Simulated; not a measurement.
**The cluster Na₃F₃: one molecule under many settings**

How do the results and run time of the cluster Na₃F₃ respond when the settings are drawn wide?

Method: the settings change from run to run; program: unnamed code, Gaussian basis.

2 further runs of the same task are left out: 2 set aside as unsound or not needed. Runs told in other sessions of the task aren't counted.

## 1. The molecule

The structure was relaxed beforehand with PBE0-D4/def2-SVP.

6 atoms, charge 0, spin multiplicity 1.

Atoms are counted from 1 here; the program's logs count them from 0.

Bond lengths: Na1–F5 2.021 Å, Na1–F6 2.021 Å, Na2–F4 2.021 Å, Na2–F6 2.021 Å, Na3–F4 2.021 Å, Na3–F5 2.021 Å. Angles: F5–Na1–F6 122.7°, F4–Na2–F6 122.7°, F4–Na3–F5 122.7°, Na2–F4–Na3 117.3°, Na1–F5–Na3 117.3°, Na1–F6–Na2 117.3°.

## 2. PBEsol/STO-3G

Set apart from the defaults: D3(BJ) with three-body dispersion, the search for lower states set to off.

File in.yaml:

```yaml
crystal:
  periodic: [false, false, false]
  atoms:
    - {symbol: Na, position_ang: [-1.882683, 0.556183, -0.345874]}
    - {symbol: Na, position_ang: [1.455691, 0.590682, -1.227205]}
    - {symbol: Na, position_ang: [0.426799, -1.147545, 1.572231]}
    - {symbol: F, position_ang: [1.934374, -0.572879, 0.354536]}
    - {symbol: F, position_ang: [-1.495880, -0.607467, 1.260772]}
    - {symbol: F, position_ang: [-0.438281, 1.181035, -1.614461]}
basis:
  gaussian: {orbitals: STO-3G}
hamiltonian: {xc: {name: PBEsol}, dispersion: d3bjatm}
scf: {lower_state_search: off}
```

Command:

```sh
$ dft run in.yaml --threads 4 --pin off --events-out ev --progress --plain --max-ram 3916MiB
```

Output:

```text
Functional definition: PBEsol
  name "PBEsol"
  cite "Perdew et al., Phys. Rev. Lett. 100, 136406 (2008) doi:10.1103/PhysRevLett.100.136406"
  cite "Perdew, Burke & Ernzerhof, Phys. Rev. Lett. 77, 3865 (1996) doi:10.1103/PhysRevLett.77.3865"
  parent pbesol
  exchange = pbesol_x
  correlation = pbesol_c
these checks for a lower state are left out or cut short: stability, starts, cluster_reference, orbital_swaps, neighbouring_geometries, increment
480 factors; integrals over basis functions are off by at most 1.1e-4 eV
mean field evaluation 1: about -21038.4188 eV, gradient 4.2e1 eV
mean field evaluation 2: about -21017.2060 eV, gradient 1.0e2 eV
mean field evaluation 4: about -21044.3946 eV, gradient 1.7e0 eV
mean field evaluation 8: about -21044.3278 eV, gradient 1.9e-1 eV
mean field evaluation 16: about -21044.3280 eV, gradient 6.2e-6 eV
mean field -21044.32798521 eV, -773.3647890985 hartree, gradient 6.3e-6 eV, S^2 0.000000; 0 other end points of the search recorded, 0 dependent functions left out
reference -21044.32800757 eV, -773.3647899203 hartree; 30, 30 occupied and 12, 12 virtual orbitals, 480 factors
Total energy: -21044.38420679 eV, -773.3668552035 hartree
Checks for a lower state left out: stability, starts, cluster_reference, orbital_swaps, neighbouring_geometries, increment
```

Run time: 0.35 s. Hardware: 4 threads of Arm Neoverse V1, shared host.

## 3. rPW86-PBE/cc-pVTZ-DK

This run has atoms shaken by 0.15 Å, relativity set to scalar, the search for lower states set to light.

File in.yaml:

```yaml
crystal:
  periodic: [false, false, false]
  atoms:
    - {symbol: Na, position_ang: [-2.061994, 0.706868, -0.209588]}
    - {symbol: Na, position_ang: [1.473998, 0.578802, -1.179409]}
    - {symbol: Na, position_ang: [0.642551, -1.254178, 1.685048]}
    - {symbol: F, position_ang: [1.806215, -0.742498, 0.287727]}
    - {symbol: F, position_ang: [-1.589416, -0.481932, 1.542107]}
    - {symbol: F, position_ang: [-0.387153, 0.882180, -1.514352]}
basis:
  gaussian: {orbitals: cc-pVTZ-DK}
hamiltonian: {xc: {name: rPW86-PBE}, pseudopotentials: {relativity: scalar}}
scf: {lower_state_search: light}
```

Same command.

Output:

```text
Functional definition: rPW86-PBE
  name "rPW86-PBE"
  cite "Murray, Lee & Langreth, J. Chem. Theory Comput. 5, 2754 (2009) doi:10.1021/ct900365q"
  cite "Perdew, Burke & Ernzerhof, Phys. Rev. Lett. 77, 3865 (1996) doi:10.1103/PhysRevLett.77.3865"
  parent pbe
  exchange = rpw86_x
  correlation = pbe_c
1164 factors; their error is unknown
mean field evaluation 1: about -21452.7654 eV, gradient 9.2e1 eV
mean field evaluation 2: about -21042.6734 eV, gradient 3.9e2 eV
mean field evaluation 4: about -21459.6101 eV, gradient 6.3e1 eV
mean field evaluation 8: about -21465.2653 eV, gradient 2.5e-1 eV
mean field evaluation 16: about -21465.2059 eV, gradient 1.9e-4 eV
mean field -21465.20594462 eV, -788.8317688258 hartree, gradient 2.0e-5 eV, S^2 0.000000; 0 other end points of the search recorded, 0 dependent functions left out
reference -21465.20612679 eV, -788.8317755203 hartree; 30, 30 occupied and 162, 162 virtual orbitals, 1164 factors
Total energy: -21465.20612679 eV, -788.8317755203 hartree
Relativity: scalar
```

Run time: 7 s. Hardware: 4 threads of Arm Neoverse V1, shared host.

## 4. B2GP-PLYP/6-31++G**

Options: atoms shaken by 0.15 Å, the search for lower states set to full.

File in.yaml:

```yaml
crystal:
  periodic: [false, false, false]
  atoms:
    - {symbol: Na, position_ang: [-1.821946, 0.504922, -0.231992]}
    - {symbol: Na, position_ang: [1.409196, 0.560056, -1.211680]}
    - {symbol: Na, position_ang: [0.301165, -1.084297, 1.403582]}
    - {symbol: F, position_ang: [2.082754, -0.792205, 0.496819]}
    - {symbol: F, position_ang: [-1.453579, -0.555632, 1.351668]}
    - {symbol: F, position_ang: [-0.300710, 1.180708, -1.619034]}
basis:
  gaussian: {orbitals: "6-31++G**"}
hamiltonian: {xc: {name: B2GP-PLYP}}
scf: {lower_state_search: full}
output: {forces: true}
```

The command is unchanged.

Output, cut to the lines that bear on the results:

```text
Functional definition: B2GP-PLYP
  name "B2GP-PLYP"
  cite "Karton, Tarnopolsky, Lamère, Schatz & Martin, J. Phys. Chem. A 112, 12868 (2008) doi:10.1021/jp801805p"
  cite "Becke, Phys. Rev. A 38, 3098 (1988) doi:10.1103/PhysRevA.38.3098"
  cite "Lee, Yang & Parr, Phys. Rev. B 37, 785 (1988) doi:10.1103/PhysRevB.37.785"
[...]
1023 factors; integrals over basis functions are off by at most 3.0e-4 eV
[...]
mean field -21379.16975727 eV, -785.6699972579 hartree, gradient 9.7e-6 eV, S^2 0.000000; 0 other end points of the search recorded, 0 dependent functions left out
6 core orbitals not correlated: weight in the atoms' cores, before any rotation towards them, 1.000 or more for the frozen orbitals, at most 0.000 for the correlated occupied ones
reference -21379.16990176 eV, -785.6700025680 hartree; 24, 24 occupied and 96, 96 virtual orbitals, 1023 factors
second order -19.19620629 eV of doubles, -0.00000000 eV of singles
[...]
Total energy: -21386.08053603 eV, -785.9239636930 hartree
Atom 0 at    -1.821946     0.504922    -0.231992 Å, force    -0.106691     0.737773    -1.003569 eV/Å
Atom 1 at     1.409196     0.560056    -1.211680 Å, force     2.038885    -0.913450     0.750888 eV/Å
Atom 2 at     0.301165    -1.084297     1.403582 Å, force     2.194802    -0.951677     0.562784 eV/Å
Atom 3 at     2.082754    -0.792205     0.496819 Å, force    -0.150821     0.519605    -0.729428 eV/Å
Atom 4 at    -1.453579    -0.555632     1.351668 Å, force    -2.031644     0.278283     0.389194 eV/Å
Atom 5 at    -0.300710     1.180708    -1.619034 Å, force    -1.944530     0.329466     0.030131 eV/Å
Dipole moment:    -0.384633     0.136065    -0.234203 e Å
```

It took 8 s on 4 threads of Arm Neoverse V1, shared host.

Largest force 2.458 eV/Å, dipole 2.26 D.

## 5. MP2/def2-TZVP

Options: multiplicity 3, density fitting with def2-universal-jkfit.

File in.yaml:

```yaml
crystal:
  periodic: [false, false, false]
  atoms:
    - {symbol: Na, position_ang: [-1.882683, 0.556183, -0.345874]}
    - {symbol: Na, position_ang: [1.455691, 0.590682, -1.227205]}
    - {symbol: Na, position_ang: [0.426799, -1.147545, 1.572231]}
    - {symbol: F, position_ang: [1.934374, -0.572879, 0.354536]}
    - {symbol: F, position_ang: [-1.495880, -0.607467, 1.260772]}
    - {symbol: F, position_ang: [-0.438281, 1.181035, -1.614461]}
basis:
  gaussian: {orbitals: def2-TZVP, fitting: {mean_field: def2-universal-jkfit}}
magnetization: {spin_polarized: true, initial_magnetization: 2}
hamiltonian: {xc: {name: HF}}
correlation: {method: mp2}
scf: {omitted_lower_state_checks: [starts]}
```

Same command.

Output:

```text
Functional definition: HF
  name "HF"
  cite "Fock, Z. Phys. 61, 126 (1930) doi:10.1007/BF01340294"
  parent pbe
  exchange = exact_x
  correlation = 0
these checks for a lower state are left out or cut short: starts
567 factors; integrals over basis functions are off by at most 1.6e0 eV
mean field evaluation 1: about -21329.5983 eV, gradient 3.3e1 eV
mean field evaluation 2: about -21331.9619 eV, gradient 2.5e1 eV
mean field evaluation 4: about -21334.6762 eV, gradient 6.0e0 eV
mean field evaluation 8: about -21335.5484 eV, gradient 1.5e-1 eV
mean field -21335.54958290 eV, -784.0669854165 hartree, gradient 2.1e-6 eV, S^2 2.003394; 0 other end points of the search recorded, 0 dependent functions left out
6 core orbitals not correlated: weight in the atoms' cores, before any rotation towards them, 1.000 or more for the frozen orbitals, at most 0.000 for the correlated occupied ones
reference -21335.54958290 eV, -784.0669854165 hartree; 25, 23 occupied and 158, 160 virtual orbitals, 567 factors
second order -33.86101180 eV of doubles, -0.00000000 eV of singles
Total energy: -21369.41059470 eV, -785.3113546484 hartree
Checks for a lower state left out: starts
```

Run time: 2.9 s. Hardware: 4 threads of Arm Neoverse V1, shared host.

⟨S²⟩ 2.003.

## 6. The runs in one table

```tsv
level	charge	multiplicity	geometry	functions	energy (eV)	time
PBEsol/STO-3G	0	1	relaxed	42	-21044.384	0.35 s
rPW86-PBE/cc-pVTZ-DK	0	1	shaken	192	-21465.206	7 s
B2GP-PLYP/6-31++G**	0	1	shaken	126	-21386.081	8 s
MP2/def2-TZVP	0	3	relaxed	189	-21369.411	2.9 s
```

## 7. Results

| quantity | value |
| --- | --- |
| runs | 4 |
| quickest | PBEsol/STO-3G, 0.35 s |
| slowest | B2GP-PLYP/6-31++G**, 8 s |

**Reading.** The runs differ in state or geometry as well as level, so their energies can't be set against each other. Run time spans a factor of 23, from PBEsol/STO-3G to B2GP-PLYP/6-31++G**. The jobs differ in tasks and options as well as level.
